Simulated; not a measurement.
# C2H6O2SW: a spread of methods and bases, part 2 of 2

Gaussian basis; the settings change from run to run. The steps go on from the part before.

### 9 wB97M-V/def2-SVP

Input file in.yaml:

```yaml
crystal:
  periodic: [false, false, false]
  atoms:
    - {symbol: C, position_ang: [-0.716231, -0.907662, 2.050677]}
    - {symbol: O, position_ang: [0.128574, -0.453861, 1.020574]}
    - {symbol: W, position_ang: [0.411700, 0.890803, -0.212383]}
    - {symbol: C, position_ang: [0.539432, 0.015963, -2.123753]}
    - {symbol: O, position_ang: [1.905093, 1.674213, 0.005866]}
    - {symbol: S, position_ang: [-1.187600, 2.302964, -0.316715]}
    - {symbol: H, position_ang: [-1.697649, -0.432914, 1.981598]}
    - {symbol: H, position_ang: [-0.825482, -1.989945, 1.955882]}
    - {symbol: H, position_ang: [-0.263534, -0.678342, 3.017710]}
    - {symbol: H, position_ang: [0.743856, 0.775976, -2.880845]}
    - {symbol: H, position_ang: [-0.397777, -0.487822, -2.373348]}
    - {symbol: H, position_ang: [1.359619, -0.709373, -2.125263]}
basis:
  gaussian: {orbitals: def2-SVP}
hamiltonian: {xc: {name: wB97M-V}}
output: {forces: true}
```

Run with:

```sh
> dft run in.yaml --threads 4 --pin off --events-out ev --progress --plain --max-ram 11315MiB
```

The log of the run, cut to the lines that bear on the results:

```text
Functional definition: wB97M-V
  name "wB97M-V"
  cite "Mardirossian & Head-Gordon, J. Chem. Phys. 144, 214110 (2016) doi:10.1063/1.4952647"
  cite "Becke, J. Chem. Phys. 107, 8554 (1997) doi:10.1063/1.475007"
  cite "Vydrov & Van Voorhis, J. Chem. Phys. 133, 244103 (2010) doi:10.1063/1.3521275"
  # Of w^i u^j: cxij and so on, Table III.
[...]
  gx(w, u) = 1 - cx + cx01*u + cx10*w
  gss(w, u) = css00 + css04*u^4 + css10*w + css20*w^2 + css43*w^4*u^3
  gos(w, u) = cos00 + cos10*w + (cos20 + cos21*u)*w^2 + (cos60 + cos61*u)*w^6
[...]
      + integral(e_c_pw_mod_opposite_spin*gos(b97_w_opposite, b97_u_opposite)) + vv10(b, c)
1334 factors; integrals over basis functions are off by at most 1.5e-3 eV
348 factors; integrals over basis functions are off by at most 2.3e-5 eV
[...]
Atom 2 at     0.411700     0.890803    -0.212383 Å, force     0.237909     0.268402    -0.131875 eV/Å
Atom 3 at     0.539432     0.015963    -2.123753 Å, force    -0.016407     0.148278     0.280236 eV/Å
Atom 4 at     1.905093     1.674213     0.005866 Å, force    -0.116749    -0.034417    -0.067941 eV/Å
Atom 5 at    -1.187600     2.302964    -0.316715 Å, force     0.011787    -0.011196    -0.009992 eV/Å
Atom 6 at    -1.697649    -0.432914     1.981598 Å, force    -0.246068     0.101225     0.001048 eV/Å
Atom 7 at    -0.825482    -1.989945     1.955882 Å, force    -0.051834    -0.239086     0.014112 eV/Å
Atom 8 at    -0.263534    -0.678342     3.017710 Å, force     0.078928     0.038134     0.234615 eV/Å
Atom 9 at     0.743856     0.775976    -2.880845 Å, force     0.051599     0.169084    -0.213118 eV/Å
Atom 10 at    -0.397777    -0.487822    -2.373348 Å, force    -0.221805    -0.132720    -0.085807 eV/Å
Atom 11 at     1.359619    -0.709373    -2.125263 Å, force     0.186345    -0.168574    -0.006151 eV/Å
Dipole moment:    -0.281093    -0.797226     0.156067 e Å
```

Run time: 13 s. Hardware: 4 threads of Arm Neoverse V1, shared host; peak memory 0.54 GiB.

Largest force 0.382 eV/Å, dipole 4.13 D.

### 10 B2GP-PLYP/ANO-RCC-VTZP

in.yaml, as its differences from that of step 9:

```diff
@@ -16,4 +16,4 @@
 basis:
-  gaussian: {orbitals: def2-SVP}
-hamiltonian: {xc: {name: wB97M-V}}
+  gaussian: {orbitals: ANO-RCC-VTZP}
+hamiltonian: {xc: {name: B2GP-PLYP}}
 output: {forces: true}
```

The command is unchanged.

The log of the run, cut to the lines that bear on the results:

```text
Functional definition: B2GP-PLYP
  name "B2GP-PLYP"
  cite "Karton, Tarnopolsky, Lamère, Schatz & Martin, J. Phys. Chem. A 112, 12868 (2008) doi:10.1021/jp801805p"
  cite "Becke, Phys. Rev. A 38, 3098 (1988) doi:10.1103/PhysRevA.38.3098"
  cite "Lee, Yang & Parr, Phys. Rev. B 37, 785 (1988) doi:10.1103/PhysRevB.37.785"
[...]
2341 factors; integrals over basis functions are off by at most 1.3e-3 eV
[...]
mean field -456404.88005527 eV, -16772.5699796921 hartree, gradient 2.3e-6 eV, S^2 0.000000; 0 other end points of the search recorded, 0 dependent functions left out
32 core orbitals not correlated: weight in the atoms' cores, before any rotation towards them, 1.000 or more for the frozen orbitals, at most 0.000 for the correlated occupied ones
reference -456404.88023254 eV, -16772.5699862068 hartree; 30, 30 occupied and 280, 280 virtual orbitals, 2341 factors
[...]
Atom 2 at     0.411700     0.890803    -0.212383 Å, force    -0.456206    -0.428922    -0.009310 eV/Å
Atom 3 at     0.539432     0.015963    -2.123753 Å, force     0.023540    -0.026137    -0.175438 eV/Å
Atom 4 at     1.905093     1.674213     0.005866 Å, force     0.428492     0.274235     0.041475 eV/Å
Atom 5 at    -1.187600     2.302964    -0.316715 Å, force     0.001048     0.063670    -0.010508 eV/Å
Atom 6 at    -1.697649    -0.432914     1.981598 Å, force     0.169053    -0.068308    -0.007386 eV/Å
Atom 7 at    -0.825482    -1.989945     1.955882 Å, force     0.021615     0.188863     0.007275 eV/Å
Atom 8 at    -0.263534    -0.678342     3.017710 Å, force    -0.068346    -0.031161    -0.175271 eV/Å
Atom 9 at     0.743856     0.775976    -2.880845 Å, force    -0.027661    -0.110124     0.096871 eV/Å
Atom 10 at    -0.397777    -0.487822    -2.373348 Å, force     0.130431     0.073635     0.046418 eV/Å
Atom 11 at     1.359619    -0.709373    -2.125263 Å, force    -0.115474     0.107562     0.018692 eV/Å
Dipole moment:    -0.281365    -0.717369     0.182806 e Å
```

Wall time 2.4 min (4 threads of Arm Neoverse V1, shared host); peak memory 2.9 GiB.

Largest force 0.626 eV/Å, dipole 3.80 D.

### 11 The runs in one table

```tsv
level	charge	multiplicity	geometry	functions	energy (eV)	time
LC-wPBE/def2-SVP	0	1	relaxed, point charge	136	-18915.542	4.5 s
BHLYP/def2-SVP	0	3	shaken	136	-18908.331	16 s
PBE0/def2-mTZVPP	1	2	relaxed, point charge	179	-18908.292	12 s
BLYP/ANO-RCC-VTZP	-1	2	relaxed	342	-456509.276	7.5 min
B3LYP/ANO-RCC-VTZP	1	2	relaxed, point charge	342	-456485.442	2 min
MP2/x2c-TZVPPall	0	1	shaken	347	-456319.133	51 s
HSE06/ANO-RCC-VTZP	1	2	shaken	342	-456395.848	1.7 min
wB97M-V/def2-SVP	0	1	relaxed	136	-18916.594	13 s
B2GP-PLYP/ANO-RCC-VTZP	0	1	relaxed	342	-456432.277	2.4 min
```

### 12 Results

This closing draws on all 2 parts.

| quantity | value |
| --- | --- |
| runs | 9 |
| quickest | LC-wPBE/def2-SVP, 4.5 s |
| slowest | BLYP/ANO-RCC-VTZP, 7.5 min |
| spread of total energies, same state and geometry | 437515.7 eV |
| dipole, same state and geometry | 3.80 to 4.13 D |

**Reading.** BLYP/ANO-RCC-VTZP took 101 times as long as LC-wPBE/def2-SVP. The jobs differ in tasks and options as well as level. Total energies at one charge and spin differ by 437516 eV between levels, so only differences within one level mean anything. Some of these runs are scalar-relativistic and others not, which shifts the totals of all-electron atoms past neon by several eV an atom and more; core potentials, where a basis has them, take the core out of the total altogether. At the PBE0-D4/def2-TZVP geometry and in the same state, the sound runs without point charges leave forces up to 0.63 eV/Å (B2GP-PLYP/ANO-RCC-VTZP), against 10.2 eV/Å where the atoms were moved.
